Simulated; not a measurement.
# LiPb: a listed cell, distorted in several ways, part 2 of 2

How do energy, forces, pressure and gap of LiPb change under moves of single atoms, further strains and shifts, other functionals? Each case is one self-consistent run.

DFT PBEsol, scalar-relativistic, plane waves, PAW. Earlier steps stand in the parts before.

## 6. A single atom displaced

The change: atom 1 (Li) moved by 0.22 Å.

Contents of input.yaml:

```yaml
crystal:
  lattice:
    - [3.522, 0.0, 0.0]
    - [0.0, 3.522, 0.0]
    - [0.0, 0.0, 3.522]
  atoms:
    - { symbol: Li, position: [0.4682850653, 0.4455394662, 0.5104571266] }
    - { symbol: Pb, position: [0.0, 0.0, 0.0] }
basis:
  ecutwfc: 420
kpoints:
  mp_grid: { grid: [10, 10, 10] }
hamiltonian:
  xc: pbesol
scf:
  occupations: { method: gaussian, width: 0.1 }
output:
  forces: true
  stress: true
  eigenvalues: true
  populations: true
```

The program printed (excerpt; [...] marks lines left out):

```text
Warning: RAYON_NUM_THREADS=1 ignored (pool sized by the plan → 1); use --threads N
[...]
Pseudopotentials: kind: paw
Pseudopotential: Li, paw, valence charge 3, recommended cutoff 420 eV (normal), Li.paw
Pseudopotential: Pb, paw, valence charge 14, recommended cutoff 420 eV (normal), Pb.paw
Functional definition: PBEsol
[...]
Crystal: 2 atoms, lattice volume = 43.689 Å³
Basis set: ecut = 420 eV, 847 PW (Γ), exchange–correlation on 48×48×48 points (8 copies of the dense FFT grid, shifted against one another)
Bands: 13, of which v1, the nominal top of the filled ones, is band 9 counted from 1 (8 counted from 0)
Symmetry: 1 space group operations
Space group: P1 (ITA 1), of the structure as read, at distance tolerance 3.5e-5 Å
k-points: 504 of 1000 (time reversal used)
[...]
SCF converged after 7 iterations
Free energy (F): -11958.497261 eV
[...]
E sigma→0 (E₀):  -11958.496066 eV
Entropy (-TS):   -0.002390 eV (-1.195 meV/atom)
Fermi energy:    8.228264 eV
[...]
--- Forces (eV/Å), atoms counted from 1 ---
  atom   1  Li     0.18733247     0.30267620    -0.06358534
  atom   2  Pb    -0.18732845    -0.30266754     0.06358384
[...]
--- Stress (GPa, compression-positive) ---
       -0.066916       0.384397      -0.078665
        0.384397      -0.364262      -0.129604
       -0.078665      -0.129604       0.069270
  P = ⅓ Tr σ = -0.1206 GPa (-1.206 kbar)
--- Band table (eV; the first three rows and the last of 504) ---
  k-point 0: bands = ["-37.7524", "-8.5963", "-8.5958", "-8.3429", "-8.3373", "-8.3359", "-2.3148", "10.5311", "10.5530", "10.6089", "13.7871", "14.6451", "14.7220"]
[...]
--- Löwdin populations: 2 sites ---
  site symbol       q [e]
     0     Li      2.3264
     1     Pb     14.5834
  spilling = 0.005307 (of n_electrons = 17.000000)
```

Wall time 21 s (1 thread of an x86-64 CPU, shared host); peak memory 0.61 GiB.

Per atom:

```tsv
atom	Löwdin electrons
Li1	2.33
Pb2	14.58
```

Sizes of the forces (eV/Å): Li1 0.36, Pb2 0.36.

## 7. Another functional, on a distorted cell: PBE

Against the listed cell: strain xx, yy, zz, yz, xz, xy = +2.0, +2.0, +2.0, +0.0, +0.0, +0.0 %.

Contents of input.yaml:

```yaml
crystal:
  lattice:
    - [3.59406012, 0.0, 0.0]
    - [0.0, 3.59406012, 0.0]
    - [0.0, 0.0, 3.59406012]
  atoms:
    - { symbol: Li, position: [0.5, 0.5, 0.5] }
    - { symbol: Pb, position: [0.0, 0.0, 0.0] }
basis:
  ecutwfc: 420
kpoints:
  mp_grid: { grid: [12, 12, 12] }
hamiltonian:
  xc: pbe
scf:
  occupations: { method: gaussian, width: 0.1 }
output:
  forces: true
  stress: true
  eigenvalues: true
```

The program printed (excerpt; [...] marks lines left out):

```text
Warning: RAYON_NUM_THREADS=1 ignored (pool sized by the plan → 1); use --threads N
[...]
Pseudopotentials: kind: paw
Pseudopotential: Li, paw, valence charge 3, recommended cutoff 420 eV (normal), Li.paw
Pseudopotential: Pb, paw, valence charge 14, recommended cutoff 420 eV (normal), Pb.paw
Functional definition: PBE
[...]
Crystal: 2 atoms, lattice volume = 46.425 Å³
Basis set: ecut = 420 eV, 925 PW (Γ), exchange–correlation on 50×50×50 points (8 copies of the dense FFT grid, shifted against one another)
Bands: 13, of which v1, the nominal top of the filled ones, is band 9 counted from 1 (8 counted from 0)
Symmetry: 48 space group operations
Space group: Pm-3m (ITA 221), of the structure as read, at distance tolerance 3.6e-5 Å
k-points: 84 of 1728
[...]
SCF iter   1: F=—  HF=-12111.645229 eV  |F-HF|=—  |Δ(HF+E_count)|=         —  Δρ=6.32e-4  dr2=6.77e-5  ethr=1.77e-3  ⟨swp⟩=6.0  Hψ=6220  notcnv=0
[...]
SCF iter   6: F=-12111.644528 eV  HF=-12111.644528 eV  |F-HF|=2.36e-9  |Δ(HF+E_count)|=   3.17e-8  Δρ=1.81e-6  dr2=2.82e-9  ethr=2.72e-10  ⟨swp⟩=4.3  Hψ=4920  notcnv=0
[...]
SCF converged after 6 iterations
Free energy (F): -12111.644528 eV
[...]
E sigma→0 (E₀):  -12111.642231 eV
Entropy (-TS):   -0.004595 eV (-2.297 meV/atom)
Fermi energy:    7.729791 eV
[...]
--- Forces (eV/Å), atoms counted from 1 ---
  atom   1  Li    -0.00000000     0.00000000     0.00000000
  atom   2  Pb    -0.00000000     0.00000000    -0.00000000
[...]
--- Stress (GPa, compression-positive) ---
       -0.496085      -0.000000       0.000000
       -0.000000      -0.496085       0.000000
        0.000000       0.000000      -0.496085
  P = ⅓ Tr σ = -0.4961 GPa (-4.961 kbar)
--- Band table (eV; the first three rows and the last of 84) ---
  k-point 0: bands = ["-39.0191", "-9.1329", "-9.1329", "-8.9239", "-8.9239", "-8.9239", "-2.5447", "9.9283", "9.9283", "9.9283", "12.7150", "14.0212", "14.0212"]
[...]
```

It took 2 s on 1 thread of an x86-64 CPU, shared host; peak memory 0.4 GiB.

## 8. A single atom displaced

What differs from the listed cell: atom 2 (Pb) moved by 0.15 Å.

Contents of input.yaml:

```yaml
crystal:
  lattice:
    - [3.522, 0.0, 0.0]
    - [0.0, 3.522, 0.0]
    - [0.0, 0.0, 3.522]
  atoms:
    - { symbol: Li, position: [0.5, 0.5, 0.5] }
    - { symbol: Pb, position: [-0.0362407723, 0.0027228847, 0.0222061329] }
basis:
  ecutwfc: 420
kpoints:
  mp_grid: { grid: [10, 10, 10] }
hamiltonian:
  xc: pbesol
scf:
  occupations: { method: gaussian, width: 0.1 }
output:
  forces: true
  stress: true
  eigenvalues: true
  populations: true
```

The program printed (excerpt; [...] marks lines left out):

```text
Warning: RAYON_NUM_THREADS=1 ignored (pool sized by the plan → 1); use --threads N
[...]
Pseudopotentials: kind: paw
Pseudopotential: Li, paw, valence charge 3, recommended cutoff 420 eV (normal), Li.paw
Pseudopotential: Pb, paw, valence charge 14, recommended cutoff 420 eV (normal), Pb.paw
Functional definition: PBEsol
[...]
Crystal: 2 atoms, lattice volume = 43.689 Å³
Basis set: ecut = 420 eV, 847 PW (Γ), exchange–correlation on 48×48×48 points (8 copies of the dense FFT grid, shifted against one another)
Bands: 13, of which v1, the nominal top of the filled ones, is band 9 counted from 1 (8 counted from 0)
Symmetry: 1 space group operations
Space group: P1 (ITA 1), of the structure as read, at distance tolerance 3.5e-5 Å
k-points: 504 of 1000 (time reversal used)
[...]
SCF converged after 7 iterations
Free energy (F): -11958.519621 eV
[...]
E sigma→0 (E₀):  -11958.518333 eV
Entropy (-TS):   -0.002576 eV (-1.288 meV/atom)
Fermi energy:    8.227065 eV
[...]
--- Forces (eV/Å), atoms counted from 1 ---
  atom   1  Li    -0.19921744     0.01561743     0.12534071
  atom   2  Pb     0.19917473    -0.01561394    -0.12531381
[...]
--- Stress (GPa, compression-positive) ---
       -0.407621      -0.022037      -0.177751
       -0.022037      -0.207160       0.013734
       -0.177751       0.013734      -0.281181
  P = ⅓ Tr σ = -0.2987 GPa (-2.987 kbar)
--- Band table (eV; the first three rows and the last of 504) ---
  k-point 0: bands = ["-37.7474", "-8.5880", "-8.5879", "-8.3322", "-8.3298", "-8.3291", "-2.3093", "10.5450", "10.5562", "10.5805", "13.8150", "14.7010", "14.7377"]
[...]
--- Löwdin populations: 2 sites ---
  site symbol       q [e]
     0     Li      2.3269
     1     Pb     14.5827
  spilling = 0.005320 (of n_electrons = 17.000000)
```

It took 21 s on 1 thread of an x86-64 CPU, shared host; peak memory 0.64 GiB.

Per atom:

```tsv
atom	Löwdin electrons
Li1	2.33
Pb2	14.58
```

## 9. A distortion that keeps the symmetry

What differs from the listed cell: strain xx, yy, zz, yz, xz, xy = +2.1, +2.1, +2.1, +0.0, +0.0, +0.0 %.

Contents of input.yaml:

```yaml
crystal:
  lattice:
    - [3.59462364, 0.0, 0.0]
    - [0.0, 3.59462364, 0.0]
    - [0.0, 0.0, 3.59462364]
  atoms:
    - { symbol: Li, position: [0.5, 0.5, 0.5] }
    - { symbol: Pb, position: [0.0, 0.0, 0.0] }
basis:
  ecutwfc: 420
kpoints:
  mp_grid: { grid: [12, 12, 12] }
hamiltonian:
  xc: pbesol
scf:
  occupations: { method: gaussian, width: 0.1 }
output:
  forces: true
  stress: true
  eigenvalues: true
  populations: true
```

The program printed (excerpt; [...] marks lines left out):

```text
Warning: RAYON_NUM_THREADS=1 ignored (pool sized by the plan → 1); use --threads N
[...]
Pseudopotentials: kind: paw
Pseudopotential: Li, paw, valence charge 3, recommended cutoff 420 eV (normal), Li.paw
Pseudopotential: Pb, paw, valence charge 14, recommended cutoff 420 eV (normal), Pb.paw
Functional definition: PBEsol
[...]
Crystal: 2 atoms, lattice volume = 46.447 Å³
Basis set: ecut = 420 eV, 925 PW (Γ), exchange–correlation on 50×50×50 points (8 copies of the dense FFT grid, shifted against one another)
Bands: 13, of which v1, the nominal top of the filled ones, is band 9 counted from 1 (8 counted from 0)
Symmetry: 48 space group operations
Space group: Pm-3m (ITA 221), of the structure as read, at distance tolerance 3.6e-5 Å
k-points: 84 of 1728
[...]
SCF iter   1: F=—  HF=-11958.501149 eV  |F-HF|=—  |Δ(HF+E_count)|=         —  Δρ=1.98e-3  dr2=1.06e-3  ethr=1.77e-3  ⟨swp⟩=6.0  Hψ=6189  notcnv=0
[...]
SCF converged after 7 iterations
Free energy (F): -11958.499596 eV
[...]
E sigma→0 (E₀):  -11958.497331 eV
Entropy (-TS):   -0.004531 eV (-2.266 meV/atom)
Fermi energy:    7.583238 eV
[...]
--- Forces (eV/Å), atoms counted from 1 ---
  atom   1  Li     0.00000000    -0.00000000     0.00000000
  atom   2  Pb    -0.00000000    -0.00000000    -0.00000000
[...]
--- Stress (GPa, compression-positive) ---
       -2.104414       0.000000       0.000000
        0.000000      -2.104414       0.000000
        0.000000       0.000000      -2.104414
  P = ⅓ Tr σ = -2.1044 GPa (-21.044 kbar)
--- Band table (eV; the first three rows and the last of 84) ---
  k-point 0: bands = ["-38.4818", "-9.2152", "-9.2152", "-9.0042", "-9.0042", "-9.0042", "-2.6991", "9.7848", "9.7848", "9.7848", "12.5932", "13.8790", "13.8790"]
[...]
--- Löwdin populations: 2 sites ---
  site symbol       q [e]
     0     Li      2.3449
     1     Pb     14.5688
  spilling = 0.005075 (of n_electrons = 17.000000)
```

Wall time 2.9 s (1 thread of an x86-64 CPU, shared host); peak memory 0.38 GiB.

Per atom:

```tsv
atom	Löwdin electrons
Li1	2.34
Pb2	14.57
```

## 10. Results

This closing draws on all 2 parts.

| step | case | energy (meV/atom) | pressure (GPa) | largest force (eV/Å) | gap on the mesh (eV) |
| --- | --- | --- | --- | --- | --- |
| 2 | a change within the space group | +0.0 | -1.4 | 0.00 | 0.00 |
| 3 | one atom moved | -12.5* | -0.4 | 0.07 | 0.00 |
| 4 | a change within the space group | -4.6 | 0.2 | 0.00 | 0.00 |
| 5 | a change within the space group | +12.8 | -2.6 | 0.00 | 0.00 |
| 6 | a single atom displaced | +6.6* | -0.1 | 0.36 | 0.00 |
| 7 | another functional, on a distorted cell: PBE | n/a | -0.5 | 0.00 | 0.00 |
| 8 | a single atom displaced | -4.5* | -0.3 | 0.24 | 0.00 |
| 9 | a distortion that keeps the symmetry | +6.0 | -2.1 | 0.00 | 0.00 |

Energies are counted from step 2, with the smearing taken to zero; a star marks another k mesh, which can shift energies by itself, so starred rows don't rank against the others. Other atoms or functionals have another zero of energy (n/a). A gap of 0.00 means none on the mesh at this level.

In words: Among the distorted cells of the listed formula and level the largest force, 0.36 eV/Å, comes in step 6, shared by 2 atoms. The distorted cells of the listed formula and level show no gap on the mesh. The runs treat Pb without spin-orbit coupling.
